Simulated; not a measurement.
# Ba3N: one candidate structure, part 2 of 3

Aim: relax Ba3N from this start, Cu3Au (L1_2) type (Pm-3m, No. 221), and see where it ends.

DFT PBE, scalar-relativistic, plane waves, PAW. Earlier steps stand in the parts before.

## Step 4: Changing settings: dispersion d3bj, n_extra_bands 16

Contents of input.yaml:

```yaml
crystal:
  lattice:
    - [4.9594733537, 0.0, 0.0]
    - [0.0, 4.9594733537, 0.0]
    - [0.0, 0.0, 4.9594733537]
  atoms:
    - { symbol: Ba, position: [0.0, 0.5, 0.5] }
    - { symbol: Ba, position: [0.5, 0.0, 0.5] }
    - { symbol: Ba, position: [0.5, 0.5, 0.0] }
    - { symbol: "N", position: [0.0, 0.0, 0.0] }
basis:
  ecutwfc: 420
kpoints:
  mp_grid: { grid: [8, 8, 8] }
hamiltonian:
  xc: pbe
  dispersion: d3bj
scf:
  occupations: { method: gaussian, width: 0.1 }
  n_extra_bands: 16
output:
  forces: true
  eigenvalues: true
  stress: true
```

The run is started by

```bash
dft run input.yaml --threads 1 --pin off --max-ram 2560MiB --backend cpu --events-out ev --progress --plain --runs-dir out
```

The log of the run, cut to the lines that bear on the results:

```text
Warning: RAYON_NUM_THREADS=1 ignored (pool sized by the plan → 1); use --threads N
scf.n_extra_bands = 16 over 18 filled bands (N_el = 35.0): the run solves 34 bands
[...]
Pseudopotentials: kind: paw
Pseudopotential: Ba, paw, valence charge 10, recommended cutoff 420 eV (normal), Ba.paw
Pseudopotential: N, paw, valence charge 5, recommended cutoff 420 eV (normal), N.paw
Functional definition: PBE
[...]
Crystal: 4 atoms, lattice volume = 121.985 Å³
[...]
--- Forces (eV/Å), atoms counted from 1 ---
  atom   1  Ba     0.00000000     0.00000000     0.00000000
  atom   2  Ba     0.00000000    -0.00000000     0.00000000
  atom   3  Ba     0.00000000     0.00000000     0.00000000
  atom   4  N      0.00000000     0.00000000    -0.00000000
[...]
--- Stress (GPa, compression-positive) ---
       -1.529869       0.000000       0.000000
        0.000000      -1.529869      -0.000000
        0.000000      -0.000000      -1.529869
  P = ⅓ Tr σ = -1.5299 GPa (-15.299 kbar)
--- Band table (eV; the first three rows and the last of 35) ---
[...]
```

Run time: 6.5 s. Hardware: 1 thread of Intel Xeon Platinum 8488C (Sapphire Rapids), shared host; peak memory 0.48 GiB.

| run | ending | energy change | pressure (GPa) | gap (eV) | force (eV/Å) | cycles | time |
| --- | --- | --- | --- | --- | --- | --- | --- |
| step 3 | converged | 0 | 0.0 | 0.00 | 0.00 | - | 62 s |
| variant | converged | -288.6 meV/atom (offset of the dispersion model) | -1.5 | 0.00 | 0.00 | 7 | 6.5 s |

Changing the dispersion term and band count moves the energy by -288.6 meV/atom, and the pressure goes from 0.0 to -1.5 GPa. The dispersion term adds attraction between atoms and pulls the pressure down.

## Step 5: Second relaxation, mesh chosen anew (candidate A)

Contents of input.yaml:

```yaml
crystal:
  lattice:
    - [4.9594733537, 0.0, 0.0]
    - [0.0, 4.9594733537, 0.0]
    - [0.0, 0.0, 4.9594733537]
  atoms:
    - { symbol: Ba, position: [0.0, 0.5, 0.5] }
    - { symbol: Ba, position: [0.5, 0.0, 0.5] }
    - { symbol: Ba, position: [0.5, 0.5, 0.0] }
    - { symbol: "N", position: [0.0, 0.0, 0.0] }
basis:
  ecutwfc: 420
kpoints:
  mp_grid: { grid: [10, 10, 10] }
hamiltonian:
  xc: pbe
scf:
  occupations: { method: gaussian, width: 0.1 }
output:
  forces: true
  stress: true
  eigenvalues: true
relax:
  adjacent_minimum: "off"
  f_tol: 0.01
  max_steps: 80
  cell: { stress_tol: 0.05 }
```

The run is started by

```bash
dft run input.yaml --threads 1 --pin off --max-ram 2560MiB --backend cpu --events-out ev --progress --plain --runs-dir out
```

The log of the run, cut to the lines that bear on the results:

```text
Warning: RAYON_NUM_THREADS=1 ignored (pool sized by the plan → 1); use --threads N
[...]
Pseudopotentials: kind: paw
Pseudopotential: Ba, paw, valence charge 10, recommended cutoff 420 eV (normal), Ba.paw
Pseudopotential: N, paw, valence charge 5, recommended cutoff 420 eV (normal), N.paw
Functional definition: PBE
[...]
Crystal: 4 atoms, lattice volume = 121.985 Å³
[...]
--- Relaxed structure (1 steps of the walk, 1 accepted, 1 SCFs on fresh bases) ---
  F+E_penalty+E_count = -18229.65995552 eV   max|allowed force component| = 9.557e-30 eV/Å   (the final SCF, on the basis selected at the relaxed cell)
  cell:  # Å, volume = 121.9851 Å³
    - [4.9594733537, 0.0, 0.0]
    - [0.0, 4.9594733537, 0.0]
    - [0.0, 0.0, 4.9594733537]
  atoms:
    - { symbol: Ba, position: [0.0, 0.5, 0.5] }
    - { symbol: Ba, position: [0.5, 0.0, 0.5] }
    - { symbol: Ba, position: [0.5, 0.5, 0.0] }
    - { symbol: N, position: [0.0, 0.0, 0.0] }
```

Wall time 22 s (1 thread of Intel Xeon Platinum 8488C (Sapphire Rapids), shared host); peak memory 0.53 GiB.

The steps of the relaxation:

| step | energy from step 1 (eV/cell) | largest force component (eV/Å) | pressure (GPa) | volume (Å³) |
| --- | --- | --- | --- | --- |
| 1 | 0.0000 | 0.0000 | 0.02 | 121.99 |
| 2 | 0.0000 | 0.0000 | 0.02 | 121.99 |

Step 1 is the start. Step 2 repeats the geometry before it on a plane-wave basis chosen anew for that cell, so its energy need not be comparable with the rows above.

|  | before | after | change |
| --- | --- | --- | --- |
| a (Å) | 4.959 | 4.959 | 0.0 % |
| b (Å) | 4.959 | 4.959 | 0.0 % |
| c (Å) | 4.959 | 4.959 | 0.0 % |
| volume (Å³/atom) | 30.50 | 30.50 | 0.0 % |
| shortest distance (Å) | 3.507 | 3.507 | 0.0 % |
| space group (0.01 Å) | Pm-3m | Pm-3m | same |

The run keeps the 48 symmetry operations of the start, so it could not have lowered the symmetry.

## Step 6: Changed: dispersion d3bjatm

Changes to input.yaml since step 5:

```diff
@@ -16,2 +16,3 @@
   xc: pbe
+  dispersion: d3bjatm
 scf:
@@ -20,8 +21,3 @@
   forces: true
+  eigenvalues: true
   stress: true
-  eigenvalues: true
-relax:
-  adjacent_minimum: "off"
-  f_tol: 0.01
-  max_steps: 80
-  cell: { stress_tol: 0.05 }
```

The run is started by

```bash
dft run input.yaml --threads 1 --pin off --max-ram 2560MiB --backend cpu --events-out ev --progress --plain --runs-dir out
```

The log of the run, cut to the lines that bear on the results:

```text
Warning: RAYON_NUM_THREADS=1 ignored (pool sized by the plan → 1); use --threads N
[...]
Pseudopotentials: kind: paw
Pseudopotential: Ba, paw, valence charge 10, recommended cutoff 420 eV (normal), Ba.paw
Pseudopotential: N, paw, valence charge 5, recommended cutoff 420 eV (normal), N.paw
Functional definition: PBE
[...]
Crystal: 4 atoms, lattice volume = 121.985 Å³
[...]
  atom   1  Ba     0.00000000    -0.00000000    -0.00000000
  atom   2  Ba     0.00000000    -0.00000000    -0.00000000
  atom   3  Ba     0.00000000    -0.00000000     0.00000000
  atom   4  N     -0.00000000     0.00000000    -0.00000000
[...]
--- Stress (GPa, compression-positive) ---
       -1.367589      -0.000000       0.000000
        0.000000      -1.367589       0.000000
        0.000000       0.000000      -1.367589
  P = ⅓ Tr σ = -1.3676 GPa (-13.676 kbar)
--- Band table (eV; the first three rows and the last of 56) ---
[... band rows left out ...]
[...]
```

Run time: 9.5 s. Hardware: 1 thread of Intel Xeon Platinum 8488C (Sapphire Rapids), shared host; peak memory 0.52 GiB.

| run | ending | energy change | pressure (GPa) | gap (eV) | force (eV/Å) | cycles | time |
| --- | --- | --- | --- | --- | --- | --- | --- |
| step 5 | converged | 0 | 0.0 | 0.00 | 0.00 | - | 22 s |
| variant | converged | -276.0 meV/atom (offset of the dispersion model) | -1.4 | 0.00 | 0.00 | 7 | 9.5 s |

Changing the dispersion term moves the energy by -276.0 meV/atom, and the pressure goes from 0.0 to -1.4 GPa. The dispersion term adds attraction between atoms and pulls the pressure down.

## Step 7: Stability test: the unmoved cell on a coarse mesh (candidate A)

Contents of input.yaml:

```yaml
crystal:
  lattice:
    - [0.0, 4.9594733537, 0.0]
    - [0.0, 0.0, 4.9594733537]
    - [9.9189467074, 0.0, 0.0]
  atoms:
    - { symbol: Ba, position: [0.5, 0.5, 0.0] }
    - { symbol: Ba, position: [0.5, 0.5, 0.5] }
    - { symbol: Ba, position: [0.0, 0.5, 0.25] }
    - { symbol: Ba, position: [0.0, 0.5, 0.75] }
    - { symbol: Ba, position: [0.5, 0.0, 0.25] }
    - { symbol: Ba, position: [0.5, 0.0, 0.75] }
    - { symbol: "N", position: [0.0, 0.0, 0.0] }
    - { symbol: "N", position: [0.0, 0.0, 0.5] }
basis:
  ecutwfc: 420
kpoints:
  mp_grid: { grid: [6, 6, 4] }
hamiltonian:
  xc: pbe
scf:
  occupations: { method: gaussian, width: 0.1 }
output:
  forces: true
  stress: true
  eigenvalues: true
```

The run is started by

```bash
dft run input.yaml --threads 1 --pin off --max-ram 2560MiB --backend cpu --events-out ev --progress --plain --runs-dir out
```

The log of the run, cut to the lines that bear on the results:

```text
Warning: RAYON_NUM_THREADS=1 ignored (pool sized by the plan → 1); use --threads N
[...]
Pseudopotentials: kind: paw
Pseudopotential: Ba, paw, valence charge 10, recommended cutoff 420 eV (normal), Ba.paw
Pseudopotential: N, paw, valence charge 5, recommended cutoff 420 eV (normal), N.paw
Functional definition: PBE
[...]
Crystal: 8 atoms, lattice volume = 243.970 Å³
[...]
  atom   5  Ba     0.00000000     0.00000000     0.00000000
  atom   6  Ba     0.00000000     0.00000000     0.00000000
  atom   7  N      0.00000000     0.00000000     0.00000000
  atom   8  N      0.00000000     0.00000000     0.00000000
[...]
--- Stress (GPa, compression-positive) ---
       -0.077272       0.000000       0.000000
        0.000000      -0.007723       0.000000
        0.000000       0.000000      -0.007723
  P = ⅓ Tr σ = -0.0309 GPa (-0.309 kbar)
--- Band table (eV; the first three rows and the last of 30) ---
[...]
```

Wall time 19 s (1 thread of Intel Xeon Platinum 8488C (Sapphire Rapids), shared host); peak memory 0.63 GiB.

The cell is 2 times the relaxed one, so that distortions of longer period can show.

(Part 2 of 3 ends here.)
